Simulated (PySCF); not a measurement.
# phenyldichloroborane (C6H5BCl2): NMR shifts and electronic excitations in gas and solvents, part 2 of 2

PySCF 2.14.0. Atoms count from 0.

### Step 8. Ultraviolet spectrum: PBE0/def2-SVPD in acetonitrile

What the job is given:

```
{"job": {"kind": "uv", "xc": "PBE0", "basis": "def2-SVPD", "solvent": "acetonitrile", "nstates": 6, "ntriplets": 0}, "charge": 0, "multiplicity": 1}
Cl     4.255687     0.183322    -1.763313
B      3.547350     1.033197    -0.397945
Cl     4.619274     2.049729     0.554209
C      2.047263     0.893481    -0.047061
C      1.491894     1.599347     1.036515
C      0.143834     1.477445     1.355499
C     -0.677008     0.643203     0.595758
C     -0.147618    -0.066828    -0.482639
C      1.200570     0.058838    -0.800137
H      2.134734     2.252180     1.631894
H     -0.270796     2.033710     2.199430
H     -1.736530     0.545709     0.845987
H     -0.790982    -0.720195    -1.076560
H      1.614460    -0.496626    -1.645229
```

Level: TDDFT PBE0/def2-SVPD, vertical, IEF-PCM acetonitrile (non-equilibrium linear response), core orbitals frozen in the response.

Log:

```text
coarse grid: 13952 points
cycle   1  E = -1175.7812099925  dE =  1.299e+00  |g| = 3.285e-01  |ddm| = 1.266e+01
cycle   2  E = -1175.7792867329  dE =  1.923e-03  |g| = 3.538e-01  |ddm| = 2.573e+00
cycle   3  E = -1175.8128157477  dE = -3.353e-02  |g| = 4.849e-02  |ddm| = 1.138e+00
cycle   4  E = -1175.8133292400  dE = -5.135e-04  |g| = 2.636e-02  |ddm| = 2.266e-01
cycle   5  E = -1175.8135099431  dE = -1.807e-04  |g| = 8.622e-03  |ddm| = 8.781e-02
cycle   6  E = -1175.8135290381  dE = -1.910e-05  |g| = 1.581e-03  |ddm| = 2.688e-02
cycle   7  E = -1175.8135296440  dE = -6.059e-07  |g| = 5.734e-04  |ddm| = 5.766e-03
final grid: 128808 points
cycle   8  E = -1175.9414658985  dE = -2.990e-05  |g| = 5.724e-03  |ddm| = 1.859e-01
cycle   9  E = -1175.9414657602  dE =  1.383e-07  |g| = 5.887e-03  |ddm| = 4.943e-02
cycle  10  E = -1175.9414754750  dE = -9.715e-06  |g| = 5.120e-04  |ddm| = 2.204e-02
cycle  11  E = -1175.9414755380  dE = -6.295e-08  |g| = 1.683e-04  |ddm| = 2.223e-03
cycle  12  E = -1175.9414755452  dE = -7.243e-09  |g| = 6.690e-05  |ddm| = 6.255e-04
cycle  13  E = -1175.9414755465  dE = -1.213e-09  |g| = 1.541e-05  |ddm| = 2.103e-04
cycle  14  E = -1175.9414755465  dE = -5.912e-11  |g| = 4.473e-06  |ddm| = 5.421e-05
converged SCF energy = -1175.9414755465

Static polarisability (au): isotropic 156.753, principal 93.037 171.618 205.604

Singlet excitations
state   eV       nm        f      main configurations
  1   4.4943    275.9   0.02656   H->L 0.93
  2   4.8891    253.6   0.43975   H-1->L 0.96
  3   5.5024    225.3   0.00004   H-2->L 0.98
  4   5.6314    220.2   0.00012   H-3->L 0.99
  5   6.2394    198.7   0.03934   H-1->L+1 0.69, H->L+3 0.17, H-4->L 0.09
  6   6.2667    197.8   0.00000   H-5->L 0.98
```

Wall time 44 s (1 thread, shared host).

This run: HOMO -7.65 eV, LUMO -2.18 eV; lowest singlet 4.49 eV.

### Step 9. Excited states and response: PBE0/def2-SVPD in chloroform

Same as in step 8 but for these lines:

```diff
@@ -1,2 +1,2 @@
-{"job": {"kind": "uv", "xc": "PBE0", "basis": "def2-SVPD", "solvent": "acetonitrile", "nstates": 6, "ntriplets": 0}, "charge": 0, "multiplicity": 1}
+{"job": {"kind": "uv", "xc": "PBE0", "basis": "def2-SVPD", "solvent": "chloroform", "nstates": 6, "ntriplets": 0}, "charge": 0, "multiplicity": 1}
 Cl     4.255687     0.183322    -1.763313
```

With the program's defaults for keys left out, this is: TDDFT PBE0/def2-SVPD, vertical, IEF-PCM chloroform (non-equilibrium linear response), core orbitals frozen in the response.

Log:

```text
coarse grid: 13952 points
cycle   1  E = -1175.7795288882  dE =  1.301e+00  |g| = 3.308e-01  |ddm| = 1.263e+01
cycle   2  E = -1175.7764136724  dE =  3.115e-03  |g| = 3.625e-01  |ddm| = 2.619e+00
cycle   3  E = -1175.8114633710  dE = -3.505e-02  |g| = 5.115e-02  |ddm| = 1.162e+00
cycle   4  E = -1175.8120218578  dE = -5.585e-04  |g| = 2.845e-02  |ddm| = 2.335e-01
cycle   5  E = -1175.8122324843  dE = -2.106e-04  |g| = 9.456e-03  |ddm| = 9.373e-02
cycle   6  E = -1175.8122555880  dE = -2.310e-05  |g| = 1.789e-03  |ddm| = 2.936e-02
cycle   7  E = -1175.8122563760  dE = -7.880e-07  |g| = 5.963e-04  |ddm| = 6.366e-03
final grid: 128808 points
cycle   8  E = -1175.9402053659  dE = -2.957e-05  |g| = 5.823e-03  |ddm| = 1.859e-01
cycle   9  E = -1175.9402046374  dE =  7.284e-07  |g| = 6.154e-03  |ddm| = 5.174e-02
cycle  10  E = -1175.9402152542  dE = -1.062e-05  |g| = 5.238e-04  |ddm| = 2.336e-02
cycle  11  E = -1175.9402153193  dE = -6.516e-08  |g| = 1.724e-04  |ddm| = 2.259e-03
cycle  12  E = -1175.9402153268  dE = -7.476e-09  |g| = 7.104e-05  |ddm| = 6.571e-04
cycle  13  E = -1175.9402153282  dE = -1.366e-09  |g| = 1.638e-05  |ddm| = 2.212e-04
cycle  14  E = -1175.9402153282  dE = -6.617e-11  |g| = 5.009e-06  |ddm| = 5.839e-05
converged SCF energy = -1175.9402153282

Static polarisability (au): isotropic 142.092, principal 82.248 154.670 189.357

Singlet excitations
state   eV       nm        f      main configurations
  1   4.5078    275.0   0.02871   H->L 0.93
  2   4.8840    253.9   0.45977   H-1->L 0.96
  3   5.4750    226.5   0.00004   H-2->L 0.98
  4   5.6228    220.5   0.00011   H-3->L 0.99
  5   6.2283    199.1   0.03712   H-1->L+1 0.67, H->L+3 0.15, H-4->L 0.12
  6   6.3060    196.6   0.00000   H-5->L 0.98
```

It took 47 s on 1 thread, shared host.

Key values: HOMO -7.66 eV, LUMO -2.17 eV; lowest singlet 4.51 eV.

### Step 10. Comparing the runs: NMR shifts

Shifts (ppm) of some atoms, chosen among heavy atoms and hydrogens apart, means over like atoms, with basis size and wall time (the measured row can stand on another reference than the computed rows):

```tsv
run	C4	C6	C3	C5	H11	H10	B1	functions	time
PBE0/pcSseg-1 in acetonitrile	145.1	144.9	137.3	135.3	8.07	7.89	57.2	192	38 s
PBE0/pcSseg-1 in chloroform	144.7	143.9	137.2	134.7	7.98	7.81	57.1	192	34 s
WP04/pcSseg-1 in chloroform	144.5	142.8	137.1	134.1	7.62	7.45	59.7	192	34 s
wB97X-D/pcSseg-1 in chloroform	146.3	145.2	137.0	135.5	8.00	7.80	57.1	192	44 s
measured	–	–	–	–	–	–	55.0	–	–
```

Measured: solution, CDCl3; B. Wrackmeyer, Z. Naturforsch. B 2015.

### Step 11. Run by run: electronic excitations

Excitations and ground-state properties, with basis size and wall time:

```tsv
run	lowest singlet (eV)	brightest (eV)	f	gap (eV)	α (Å³)	μ (D)	functions	time
PBE0/def2-SVPD	4.59	5.03	0.343	5.55	16.49	2.59	234	55 s
PBE0/def2-SVPD in acetonitrile	4.49	4.89	0.440	5.47	23.23	3.45	234	44 s
PBE0/def2-SVPD in chloroform	4.51	4.88	0.460	5.49	21.06	3.21	234	47 s
```

The continuum's effect on the ground state:

```tsv
solvent	ε	polarisation energy (Eh)	μ (D)
chloroform	4.71	-0.0034	3.21
acetonitrile	35.69	-0.0050	3.45
```

### Step 12. Outcome

The summary covers parts 1 to 2.

| quantity | value |
| --- | --- |
| point group | C2v |
| rotational constants (main isotopes) | 2.06, 0.77, 0.56 GHz |
| 13C shifts against TMS (PBE0/pcSseg-1, acetonitrile, means over atoms taken as alike) | 145.1, 144.9, 137.3, 135.3 ppm |
| 1H shifts against TMS (PBE0/pcSseg-1, acetonitrile, means over atoms taken as alike) | 8.51, 8.07, 7.89 ppm |
| 11B shifts against BF3·OEt2 (PBE0/pcSseg-1, acetonitrile) | 57.2 ppm |
| shieldings of Cl (PBE0/pcSseg-1, acetonitrile, a mean where the table joins atoms) | Cl0 731.6 ppm |
| measured, and computed on the same scale | B1 δ 55.0, 57.2 ppm |
| lowest singlet (PBE0/def2-SVPD) | 4.59 eV (270 nm), f = 0.018 |
| brightest single state of those computed | state 2, 5.03 eV, f = 0.343 |
| range of the shift of C6 (PBE0/pcSseg-1 runs) | 143.9 to 144.9 ppm |
| range of the lowest singlet | 4.49 to 4.59 eV |

**Reading.** Relaxing lowered the energy by 0.059 eV in 6 steps; the close pair that moved most is B1–Cl2, from 1.723 to 1.758 Å. No frequency check was run at this level, so the end point may be a saddle. At PBE0/pcSseg-1: The largest span, 483 ppm, is at Cl0, Cl2, where the paramagnetic term is -414 ppm. The one measured 11B shift is missed by +2.2 ppm (computed less measured, unscaled). Vibration and temperature are missing from the calculation, and it holds one conformer, so part of the miss against the measured shifts is not the functional's. NICS(1)zz of -27 ppm above the planar ring from C3 marks a diatropic (aromatic) ring current. The first singlet state (HOMO→LUMO 0.91, HOMO−1→LUMO+1 0.09) lies at 4.59 eV and is weak; of the 6 states computed, the strongest absorption comes from state 2 at 5.03 eV (the last state computed is bright too, and its partners may lie past the list). At one level, PBE0/pcSseg-1: Among the atoms with a shift in every run: Across the 2 runs the shift of C6 moves most, between 143.9 (PBE0/pcSseg-1 in chloroform) and 144.9 ppm (PBE0/pcSseg-1 in acetonitrile). Part of that comes from the computed reference. The lowest singlet runs from 4.49 eV (PBE0/def2-SVPD in acetonitrile) to 4.59 eV (PBE0/def2-SVPD), while the orbital gap spans 5.47 to 5.55 eV. The lowest state need not be the same one in every run. The continuum holds electrostatics alone: no hydrogen bonds to the solvent, and the gas-phase geometry is kept.
